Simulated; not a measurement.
# Ba2N (R-3m): from the first guess to the electronic structure, part 2 of 3

Task: find the zero-pressure cell of Ba2N (R-3m) and describe its electrons.

DFT r²SCAN, scalar-relativistic, plane waves, PAW (the target; the first runs use scalar-relativistic PBE). Earlier steps stand in the parts before.

## 3. First run at r²SCAN

File input.yaml:

```yaml
crystal:
  lattice:
    - [2.0160600263, 1.1639727989, 7.5639986546]
    - [-2.0160600263, 1.1639727989, 7.5639986546]
    - [0.0, -2.3279455977, 7.5639986546]
  atoms:
    - { symbol: Ba, position: [0.2677396063, 0.2677396063, 0.2677396063] }
    - { symbol: Ba, position: [0.7322603937, 0.7322603937, 0.7322603937] }
    - { symbol: "N", position: [0.0, 0.0, 0.0] }
basis:
  ecutwfc: 500
  ecutrho_ratio: 4
kpoints:
  mp_grid: { grid: [10, 10, 10] }
hamiltonian:
  xc: r2scan
scf:
  occupations: { method: gaussian, width: 0.05 }
output:
  forces: true
  stress: true
  eigenvalues: true
relax:
  f_tol: 0.02
  max_steps: 40
  cell: { stress_tol: 0.2, fix: [volume] }
```

On the command line:

```bash
dft run input.yaml --threads 4 --pin off --max-ram 7168MiB --backend cpu --events-out ev --progress --plain --runs-dir out
```

Log:

```text
Warning: RAYON_NUM_THREADS=4 ignored (pool sized by the plan → 4); use --threads N
basis.fft_grid_basis auto: the FFT boxes are laid along the combinations [[1, 0, -1], [0, 1, -1], [0, 0, 1]] of the cell's own vectors, 4.032, 4.032 and 7.914 Å long. The dense box has 30×30×60 points. Along the cell's own vectors, as sized, it would have 60×60×60, 4.00 times as many. Of the 12 symmetry operations that the crystal satisfies within crystal.symmetry.tolerance (time reversal apart; of a slab, those that keep its plane) the dense box along the cell's own vectors carries 12, and the one as laid loses 8 of those. basis.fft_grid_basis: typed keeps the cell's own vectors: state it where this run's energies or levels are differenced outside the engine with another run's, or held beside a run that keeps those vectors.
Engine: dft, x86_64-unknown-linux-gnu
Pseudopotentials: kind: paw
Pseudopotential: Ba, paw, valence charge 10, recommended cutoff 500 eV (meta_gga), Ba.paw
Pseudopotential: N, paw, valence charge 5, recommended cutoff 500 eV (meta_gga), N.paw
Functional definition: r2SCAN
  parameter k0 = 0.174
  parameter k1 = 0.065
  parameter a1 = 4.9479
  exchange = r2scan_x(k0 = k0, k1 = k1, a1 = a1)
  correlation = r2scan_c
Crystal: 3 atoms, lattice volume = 106.500 Å³
Basis set: ecut = 500 eV, 2733 PW (Γ), FFT grids on a1−a3, a2−a3, a3, exchange–correlation on 120×120×240 points (64 copies of the dense FFT grid, shifted against one another)
Bands: 17, of which v1, the nominal top of the filled ones, is band 13 counted from 1 (12 counted from 0)
Symmetry: 12 space group operations
Space group: R-3m (ITA 166), of the structure as read, at distance tolerance 4.7e-5 Å
k-points: 116 of 1000
Non-local potential: Ba, projectors of the file, l = 0: 3, l = 1: 2, l = 2: 2, l = 3: 2
Non-local potential: N, projectors of the file, l = 0: 2, l = 1: 2, l = 2: 1
PAW form: soft (Blöchl's): semilocal exchange-correlation on the pseudo side does not see the compensation charge
PAW frozen core: Ba, regenerated for the run's functional (the file was generated under x = pbe(κ = 0.804, μ = 0.2195149727645171), c = pbe(β = 0.06672455060314922))
PAW frozen core: N, regenerated for the run's functional (the file was generated under x = pbe(κ = 0.804, μ = 0.2195149727645171), c = pbe(β = 0.06672455060314922))
PAW one-centre angular grid: Ba, 302 points (default); XC on 160 Gauss nodes
PAW one-centre angular grid: N, 302 points (default); XC on 160 Gauss nodes
Initial density: superposition of atomic densities (neutral atoms: chi_scale 0, normalization atom), corrected by the library's trained network
Initial wavefunctions: pseudopotential atomic-orbital guess
Functional: x = r2scan, c = r2scan; τ floored in thin density (d = 2e-4 eV/Å³)
SCF iter   1: F=—  HF=-12315.348408 eV  |F-HF|=—  |Δ(HF+E_count)|=         —  Δρ=5.17e-3  dr2=5.19e-2  dr2_τ=4.78e-2  ethr=1.77e-3  ⟨swp⟩=7.6  Hψ=12963  notcnv=0
preconditioner: auto → Kerker (q_TF=auto, 2.143 Å⁻¹)  [metal: Δε(μ)=0.036 eV  Ē_g=11.698 eV  σ=0.050 eV  W_gap=0.36  n_scr=22 (ndim 8)  ℏωp=16.5 eV  f_vac=0.000  D(μ)=2.41/eV (n_scr^D=16)]
SCF iter   2: F=—  HF=-12315.499219 eV  |F-HF|=—  |Δ(HF+E_count)|=   1.51e-1  Δρ=3.27e-3  dr2=2.32e-2  dr2_τ=6.06e-4  ethr=2.07e-4  ⟨swp⟩=2.9  Hψ=4819  notcnv=0  defer=29
SCF iter   3: F=—  HF=-12315.496446 eV  |F-HF|=—  |Δ(HF+E_count)|=   2.77e-3  Δρ=9.10e-4  dr2=6.11e-3  dr2_τ=9.71e-5  ethr=9.28e-5  ⟨swp⟩=3.0  Hψ=3803  notcnv=0  defer=29
SCF iter   4: F=—  HF=-12315.495612 eV  |F-HF|=—  |Δ(HF+E_count)|=   8.34e-4  Δρ=4.17e-4  dr2=1.86e-3  dr2_τ=6.90e-6  ethr=2.44e-5  ⟨swp⟩=1.6  Hψ=2009  notcnv=0  defer=29
SCF iter   5: F=—  HF=-12315.495201 eV  |F-HF|=—  |Δ(HF+E_count)|=   4.11e-4  Δρ=1.85e-4  dr2=4.43e-5  dr2_τ=3.04e-6  ethr=7.43e-6  ⟨swp⟩=2.6  Hψ=3051  notcnv=0  defer=29
SCF iter   6: F=—  HF=-12315.495217 eV  |F-HF|=—  |Δ(HF+E_count)|=   1.67e-5  Δρ=1.32e-4  dr2=3.29e-5  dr2_τ=2.53e-6  ethr=1.77e-7  ⟨swp⟩=2.0  Hψ=3167  notcnv=0  defer=29
SCF iter   7: F=—  HF=-12315.495214 eV  |F-HF|=—  |Δ(HF+E_count)|=   3.36e-6  Δρ=5.22e-5  dr2=3.95e-6  dr2_τ=3.00e-7  ethr=1.31e-7  ⟨swp⟩=2.0  Hψ=2464  notcnv=0  defer=29
SCF iter   8: F=-12315.495214 eV  HF=-12315.495214 eV  |F-HF|=2.76e-8  |Δ(HF+E_count)|=   8.10e-8  Δρ=7.10e-6  dr2=9.54e-8  dr2_τ=2.76e-9  ethr=4.00e-10  ⟨swp⟩=6.6  Hψ=11449  notcnv=0
SCF 1 converged in 8 iterations: F = -12315.495214 eV  dr2 = 9.54e-8
relax step   1: F+E_penalty+E_count = -12315.49521392 eV  Δ(F+E_penalty+E_count) = +0.000e0 eV  max|allowed force component| = 7.293e-2 eV/Å  Δτ_max = 0.0000 Å  P = -0.152 GPa  Ω = 106.500 Å³  fix = [volume]  reactions: volume -0.152 GPa  (8 SCF iters, dr2 threshold 1.00e-7 eV, accepted)
Basis set: ecut = 500 eV, 2715 PW (Γ), FFT grids on a1−a3, a2−a3, a3, exchange–correlation on 120×120×240 points (64 copies of the dense FFT grid, shifted against one another)
Initial density: handed on by an earlier stage of this run
Initial wavefunctions: those handed on with the density
iter 1 solved again at ethr=4.38e-4 eV; its pass at ethr=3.10e-3 eV (dr2=1.09e-1 eV) is discarded
SCF iter   1: F=—  HF=-12315.356695 eV  |F-HF|=—  |Δ(HF+E_count)|=         —  Δρ=6.30e-3  dr2=1.07e-1  dr2_τ=5.03e-2  ethr=4.38e-4  ⟨swp⟩=1.0  Hψ=14866  notcnv=0
preconditioner: auto → Kerker (q_TF=auto, 2.143 Å⁻¹)  [metal: Δε(μ)=0.007 eV  Ē_g=11.828 eV  σ=0.050 eV  W_gap=0.08  n_scr=22 (ndim 8)  ℏωp=16.5 eV  f_vac=0.000  D(μ)=3.70/eV (n_scr^D=30)]
SCF iter   2: F=—  HF=-12315.469258 eV  |F-HF|=—  |Δ(HF+E_count)|=   1.13e-1  Δρ=2.34e-3  dr2=2.25e-2  dr2_τ=2.04e-3  ethr=4.29e-4  ⟨swp⟩=2.3  Hψ=3419  notcnv=0
SCF iter   3: F=—  HF=-12315.466648 eV  |F-HF|=—  |Δ(HF+E_count)|=   2.61e-3  Δρ=1.25e-3  dr2=1.15e-2  dr2_τ=1.65e-4  ethr=9.02e-5  ⟨swp⟩=1.0  Hψ=1975  notcnv=0
SCF iter   4: F=—  HF=-12315.464960 eV  |F-HF|=—  |Δ(HF+E_count)|=   1.69e-3  Δρ=4.46e-4  dr2=3.84e-4  dr2_τ=1.13e-5  ethr=4.61e-5  ⟨swp⟩=3.0  Hψ=3302  notcnv=0
SCF iter   5: F=—  HF=-12315.465009 eV  |F-HF|=—  |Δ(HF+E_count)|=   4.86e-5  Δρ=1.73e-4  dr2=3.74e-5  dr2_τ=3.54e-6  ethr=1.54e-6  ⟨swp⟩=2.9  Hψ=3923  notcnv=0
SCF iter   6: F=—  HF=-12315.465031 eV  |F-HF|=—  |Δ(HF+E_count)|=   2.15e-5  Δρ=4.24e-5  dr2=2.42e-6  dr2_τ=9.12e-8  ethr=1.50e-7  ⟨swp⟩=2.6  Hψ=3118  notcnv=0
SCF iter   7: F=—  HF=-12315.465034 eV  |F-HF|=—  |Δ(HF+E_count)|=   3.43e-6  Δρ=1.06e-5  dr2=4.15e-7  dr2_τ=3.56e-9  ethr=1.20e-9  ⟨swp⟩=7.4  Hψ=10872  notcnv=0
SCF iter   8: F=-12315.465034 eV  HF=-12315.465034 eV  |F-HF|=2.25e-8  |Δ(HF+E_count)|=   5.30e-8  Δρ=3.59e-6  dr2=1.55e-8  dr2_τ=5.65e-10  ethr=1.20e-9  ⟨swp⟩=5.1  Hψ=8651  notcnv=0
SCF 2 converged in 8 iterations: F = -12315.465034 eV  dr2 = 1.55e-8
relax step   2: F+E_penalty+E_count = -12315.46503408 eV  Δ(F+E_penalty+E_count) = +3.018e-2 eV  max|allowed force component| = 5.325e-1 eV/Å  Δτ_max = 0.0743 Å  P = +1.098 GPa  Ω = 106.500 Å³  fix = [volume]  (8 SCF iters, dr2 threshold 3.00e-7 eV, rejected (line search))
iter 1 solved again at ethr=3.53e-4 eV; its pass at ethr=3.10e-3 eV (dr2=8.83e-2 eV) is discarded
SCF iter   1: F=—  HF=-12315.459290 eV  |F-HF|=—  |Δ(HF+E_count)|=         —  Δρ=5.72e-3  dr2=8.94e-2  dr2_τ=3.48e-2  ethr=3.53e-4  ⟨swp⟩=1.0  Hψ=13176  notcnv=0
preconditioner: auto → Kerker (q_TF=auto, 2.143 Å⁻¹)  [metal: Δε(μ)=0.005 eV  Ē_g=11.622 eV  σ=0.050 eV  W_gap=0.06  n_scr=22 (ndim 8)  ℏωp=16.5 eV  f_vac=0.000  D(μ)=2.64/eV (n_scr^D=22)]
SCF iter   2: F=—  HF=-12315.502010 eV  |F-HF|=—  |Δ(HF+E_count)|=   4.27e-2  Δρ=2.24e-3  dr2=1.68e-2  dr2_τ=2.11e-3  ethr=3.53e-4  ⟨swp⟩=2.4  Hψ=3305  notcnv=0
SCF iter   3: F=—  HF=-12315.499728 eV  |F-HF|=—  |Δ(HF+E_count)|=   2.28e-3  Δρ=1.19e-3  dr2=1.06e-2  dr2_τ=1.13e-4  ethr=6.70e-5  ⟨swp⟩=1.1  Hψ=1978  notcnv=0
SCF iter   4: F=—  HF=-12315.497610 eV  |F-HF|=—  |Δ(HF+E_count)|=   2.12e-3  Δρ=4.78e-4  dr2=5.39e-4  dr2_τ=1.36e-5  ethr=4.22e-5  ⟨swp⟩=3.2  Hψ=3420  notcnv=0
SCF iter   5: F=—  HF=-12315.497625 eV  |F-HF|=—  |Δ(HF+E_count)|=   1.50e-5  Δρ=1.29e-4  dr2=5.07e-5  dr2_τ=2.84e-6  ethr=2.16e-6  ⟨swp⟩=3.0  Hψ=3815  notcnv=0
SCF iter   6: F=—  HF=-12315.497652 eV  |F-HF|=—  |Δ(HF+E_count)|=   2.70e-5  Δρ=5.46e-5  dr2=4.90e-6  dr2_τ=1.49e-7  ethr=2.03e-7  ⟨swp⟩=2.3  Hψ=3113  notcnv=0
SCF iter   7: F=—  HF=-12315.497658 eV  |F-HF|=—  |Δ(HF+E_count)|=   5.71e-6  Δρ=1.50e-5  dr2=5.87e-7  dr2_τ=5.35e-9  ethr=1.96e-8  ⟨swp⟩=2.0  Hψ=3198  notcnv=0
SCF iter   8: F=—  HF=-12315.497657 eV  |F-HF|=—  |Δ(HF+E_count)|=   2.55e-7  Δρ=3.96e-6  dr2=1.89e-8  dr2_τ=1.32e-9  ethr=2.35e-9  ⟨swp⟩=2.0  Hψ=3121  notcnv=0
SCF iter   9: F=—  HF=-12315.497657 eV  |F-HF|=—  |Δ(HF+E_count)|=   2.67e-8  Δρ=1.23e-6  dr2=2.35e-9  dr2_τ=5.84e-11  ethr=7.58e-11  ⟨swp⟩=2.0  Hψ=3275  notcnv=0
SCF iter  10: F=-12315.497657 eV  HF=-12315.497657 eV  |F-HF|=1.53e-10  |Δ(HF+E_count)|=   3.00e-9  Δρ=3.50e-7  dr2=2.45e-10  dr2_τ=3.35e-12  ethr=1.92e-12  ⟨swp⟩=5.4  Hψ=8478  notcnv=0
SCF 3 converged in 10 iterations: F = -12315.497657 eV  dr2 = 2.45e-10
relax step   3: F+E_penalty+E_count = -12315.49765734 eV  Δ(F+E_penalty+E_count) = -2.443e-3 eV  max|allowed force component| = 2.430e-3 eV/Å  Δτ_max = 0.0138 Å  P = +0.046 GPa  Ω = 106.500 Å³  energy of the carried Pulay correction = +3.822e-18 eV  fix = [volume]  reactions: volume +0.046 GPa  (10 SCF iters, accepted)
Initial wavefunctions: pseudopotential atomic-orbital guess (no wavefunctions were taken with the density)
iter 1 solved again at ethr=1.61e-6 eV; its pass at ethr=3.10e-3 eV (dr2=4.03e-4 eV) is discarded
SCF iter   1: F=—  HF=-12315.497663 eV  |F-HF|=—  |Δ(HF+E_count)|=         —  Δρ=9.81e-6  dr2=7.33e-9  dr2_τ=1.92e-8  ethr=1.61e-6  ⟨swp⟩=3.6  Hψ=17931  notcnv=0
eigensolver tolerance schedule: the retry pair's looser diagonalisation over-reported the residual by 55044.06 of it (diagonalisation noise at an unbounded share of the residual, at the tolerance the schedule requests for it); recorded, not acted on — ethr = c·dr2/N_el stays at c = 1.0e-1
preconditioner: auto → Kerker (q_TF=auto, 2.143 Å⁻¹)  [metal: Δε(μ)=0.003 eV  Ē_g=11.704 eV  σ=0.050 eV  W_gap=0.04  n_scr=22 (ndim 8)  ℏωp=16.5 eV  f_vac=0.000  D(μ)=3.23/eV (n_scr^D=28)]
SCF iter   2: F=—  HF=-12315.497664 eV  |F-HF|=—  |Δ(HF+E_count)|=   5.22e-7  Δρ=5.01e-6  dr2=1.96e-9  dr2_τ=4.53e-9  ethr=2.93e-11  ⟨swp⟩=3.2  Hψ=4762  notcnv=0
SCF iter   3: F=-12315.497664 eV  HF=-12315.497664 eV  |F-HF|=7.19e-10  |Δ(HF+E_count)|=   3.93e-8  Δρ=6.86e-7  dr2=2.02e-10  dr2_τ=8.76e-11  ethr=1.92e-12  ⟨swp⟩=4.4  Hψ=10030  notcnv=0
SCF 4 converged in 3 iterations: F = -12315.497664 eV  dr2 = 2.02e-10
relax step   4: F+E_penalty+E_count = -12315.49766402 eV  Δ(F+E_penalty+E_count) = -6.683e-6 eV  max|allowed force component| = 2.426e-3 eV/Å  Δτ_max = 0.0000 Å  P = +0.046 GPa  Ω = 106.500 Å³  fix = [volume]  reactions: volume +0.046 GPa  stress off target by 2.00e-2 GPa on what of the cell is left free  SCF on the basis re-selected at this cell (its energy is not comparable with the rows above)  (3 SCF iters)
basis re-selected at this cell: Δ(F+E_penalty+E_count) = -6.683e-6 eV, ΔP = +0.000 GPa vs the last step (what re-selecting the basis moved, of the pressure what is left beyond the Pulay correction that the steps carried, after the strain that the cell walked since its last selection, with what the two solves' SCF thresholds leave and, on support functions, any second-order correction that the steps lacked; it is no measure of the basis error at this ecutwfc). This SCF's stress stands 2.00e-2 GPa from its target on what of the cell is left free (relax.cell.stress_tol is 2.00e-1 GPa) and its largest allowed force component is 2.43e-3 eV/Å (relax.f_tol is 2.00e-2 eV/Å): within both
SCF converged after 3 iterations
Free energy (F): -12315.497664 eV
Harris-Foulkes:  -12315.497664 eV  (|F-HF|=7.19e-10)
Internal energy: -12315.493627 eV  (E = F + TS)
E sigma→0 (E₀):  -12315.495645 eV
Entropy (-TS):   -0.004037 eV (-1.346 meV/atom)
Fermi energy:    7.835058 eV
--- Per-component energies (eV) ---
  E_band       = -128.736096
  E_kinetic    = 466.277304
  E_local      = -1272.798540  (includes V_loc(G=0)·N_el)
  E_nonlocal   = 157.229364
  E_hartree    = 485.106990
  E_xc         = -373.839686
  E_vxc        = -380.012681  (∫ρ·V_xc dr)
  E_paw        = -10631.393934  (= ΣΔE_a)
  E_vpaw       = -89.213938  (= ΣTr[D̂ρ^β])
  E_aug_tail   = 0.000015  (compensation charges beyond the density's cutoff)
  E_vtau       = 19.568553  (kinetic-family band-sum trace: ∫τ·v_τ [+ j·A + Jᵃ·Aᵃ] dr)
  E_ewald      = -1146.186406
  E_core_change = 0.111267  (= ΣΔE_core)
  E_smearing   = -0.004037  (= −TS)
  E_closure    = -0.000000  (closes the sum)
  Σ components = -12315.497664   (vs F -12315.497664, Δ=0.00e0)
--- Forces (eV/Å), atoms counted from 1 ---
  atom   1  Ba     0.00000000     0.00000000     0.00242606
  atom   2  Ba     0.00000000    -0.00000000    -0.00242606
  atom   3  N      0.00000000     0.00000000     0.00000000
  max |Σ_I F_I| component: 1.16e-18 eV/Å
--- Stress (GPa, compression-positive) ---
        0.035866       0.000000      -0.000000
        0.000000       0.035866       0.000000
       -0.000000       0.000000       0.065889
  P = ⅓ Tr σ = 0.0459 GPa (0.459 kbar)
--- Band table (eV; the first three rows and the last of 116) ---
  k-point 0: bands = ["-21.4720", "-21.2960", "-7.6388", "-5.8707", "-5.8707", "-5.7929", "-5.7602", "-5.7602", "-4.1752", "4.8678", "5.5812", "5.5812", "6.2458", "9.5808", "9.8727", "10.3934", "10.3934"]
  k-point 1: bands = ["-21.4569", "-21.2888", "-7.6250", "-6.0216", "-5.9121", "-5.8811", "-5.7705", "-5.7657", "-4.1146", "5.0262", "5.4192", "5.6295", "6.5970", "9.4525", "9.7475", "10.2823", "10.5432"]
  k-point 2: bands = ["-21.4161", "-21.2705", "-7.6158", "-6.3358", "-6.0910", "-6.0050", "-5.7936", "-5.7772", "-4.0463", "5.2153", "5.5440", "5.7410", "7.0841", "8.9183", "9.8305", "10.2502", "10.8089"]
  k-point 115: bands = ["-21.4688", "-21.2995", "-7.5992", "-5.8834", "-5.8679", "-5.8679", "-5.7632", "-5.7632", "-4.1277", "4.7764", "5.5855", "5.5855", "6.8987", "8.4150", "10.0746", "10.4478", "10.4478"]
--- Relaxed structure (3 steps of the walk, 2 accepted, 1 SCFs on fresh bases) ---
  F+E_penalty+E_count = -12315.49766402 eV   max|allowed force component| = 2.426e-3 eV/Å   (the final SCF, on the basis selected at the relaxed cell)
  cell:  # Å, volume = 106.4998 Å³
    - [2.0070283619805505, 1.1587583650775022, 7.632228091129723]
    - [-2.0070283619805505, 1.1587583650775022, 7.632228091129723]
    - [3.8228812761789584e-34, -2.317516730104552, 7.6322280911373825]
  atoms:
    - { symbol: Ba, position: [0.2683458093084324, 0.2683458093084324, 0.2683458093084325] }
    - { symbol: Ba, position: [0.7316541906915673, 0.7316541906915673, 0.7316541906915675] }
    - { symbol: N, position: [3.250653021676953e-35, -3.250653021676953e-35, 6.191671631259494e-69] }
```

It took 10 s on 4 threads of AMD EPYC 9R45 (Zen 5), shared host; peak memory 0.87 GiB.

Step by step:

| step | energy from step 1 (meV/atom) | largest force component (eV/Å) | pressure (GPa) | volume (Å³/atom) |
| --- | --- | --- | --- | --- |
| 1 | 0.0 | 0.073 | -0.15 | 35.500 |
| 2 | 10.1 | 0.532 | 1.10 | 35.500 |
| 3 | -0.8 | 0.002 | 0.05 | 35.500 |
| 4 | -0.8 | 0.002 | 0.05 | 35.500 |

Step 1 is the start. Step 2 was tried and not accepted. Step 4 repeats the geometry before it on a plane-wave basis chosen anew for the final cell, which leaves the energy as it was.

In short: volume 35.500 Å³/atom, pressure 0.05 GPa, a metal on this mesh.

## 4. Volume 35.642 Å³/atom, shape and atoms relaxed

File input.yaml:

```yaml
crystal:
  lattice:
    - [2.0097008397, 1.1603013208, 7.6423908569]
    - [-2.0097008397, 1.1603013208, 7.6423908569]
    - [0.0, -2.3206026415, 7.6423908569]
  atoms:
    - { symbol: Ba, position: [0.2683458093, 0.2683458093, 0.2683458093] }
    - { symbol: Ba, position: [0.7316541907, 0.7316541907, 0.7316541907] }
    - { symbol: "N", position: [0.0, 0.0, 0.0] }
basis:
  ecutwfc: 500
  ecutrho_ratio: 4
kpoints:
  mp_grid: { grid: [10, 10, 10] }
hamiltonian:
  xc: r2scan
scf:
  occupations: { method: gaussian, width: 0.05 }
output:
  forces: true
  stress: true
  eigenvalues: true
relax:
  f_tol: 0.01
  max_steps: 40
  cell: { stress_tol: 0.1, fix: [volume] }
```

On the command line:

```bash
dft run input.yaml --threads 4 --pin off --max-ram 7168MiB --backend cpu --events-out ev --progress --plain --runs-dir out
```

Log (excerpt; [...] marks lines left out):

```text
Warning: RAYON_NUM_THREADS=4 ignored (pool sized by the plan → 4); use --threads N
[...]
[... 4 set-up lines as earlier in the session ...]
[...]
Crystal: 3 atoms, lattice volume = 106.926 Å³
[...]
  cell:  # Å, volume = 106.9258 Å³
    - [2.0089300383594217, 1.1598562984466163, 7.648256561474128]
    - [-2.0089300383594217, 1.1598562984466163, 7.648256561474128]
    - [1.499064924529325e-33, -2.3197125968431958, 7.648256561481716]
  atoms:
    - { symbol: Ba, position: [0.268490385832096, 0.268490385832096, 0.26849038583209595] }
    - { symbol: Ba, position: [0.7315096141679042, 0.7315096141679042, 0.7315096141679039] }
    - { symbol: N, position: [5.459069287253306e-36, -5.438456069882062e-36, 1.5439109414740275e-37] }
```

Run time: 10 s. Hardware: 4 threads of AMD EPYC 9R45 (Zen 5), shared host; peak memory 0.87 GiB.

The steps of the relaxation:

| step | energy from step 1 (meV/atom) | largest force component (eV/Å) | pressure (GPa) | volume (Å³/atom) |
| --- | --- | --- | --- | --- |
| 1 | 0.0 | 0.025 | -0.08 | 35.642 |
| 2 | 1.4 | 0.191 | 0.34 | 35.642 |
| 3 | 0.0 | 0.000 | -0.03 | 35.642 |
| 4 | 0.0 | 0.000 | -0.03 | 35.642 |

Step 1 is the start. Step 2 was tried and not accepted. Step 4 repeats the geometry before it on a plane-wave basis chosen anew for the final cell, which leaves the energy as it was. The run keeps the 12 symmetry operations that it found, so it can't reach a distortion that breaks them.

This gives: volume 35.642 Å³/atom, pressure -0.03 GPa, no gap.

## 5. The way to zero pressure

| step | level | mesh | relaxed | volume (Å³/atom) | pressure (GPa) |
| --- | --- | --- | --- | --- | --- |
| 2 | PBE | 6×6×6 | all | 35.500 | 0.05 |
| 3 | r²SCAN | 10×10×10 | shape, atoms | 35.500 | 0.05 |
| 4 | r²SCAN | 10×10×10 | shape, atoms | 35.642 | -0.03 |

The cell before and after:

| cell as typed | before | after | change |
| --- | --- | --- | --- |
| a (Å) | 7.738 | 7.992 | +3.3 % |
| b (Å) | 7.738 | 7.992 | +3.3 % |
| c (Å) | 7.738 | 7.992 | +3.3 % |
| α (°) | 29.99 | 29.12 | -0.88° |
| β (°) | 29.99 | 29.12 | -0.88° |
| γ (°) | 29.99 | 29.12 | -0.88° |
| volume (Å³/atom) | 34.175 | 35.642 | +4.3 % |
| shortest distance (Å) | 2.740 | 2.756 | +0.6 % |
| space group | R-3m | R-3m | same |

[end of part 2 of 3]
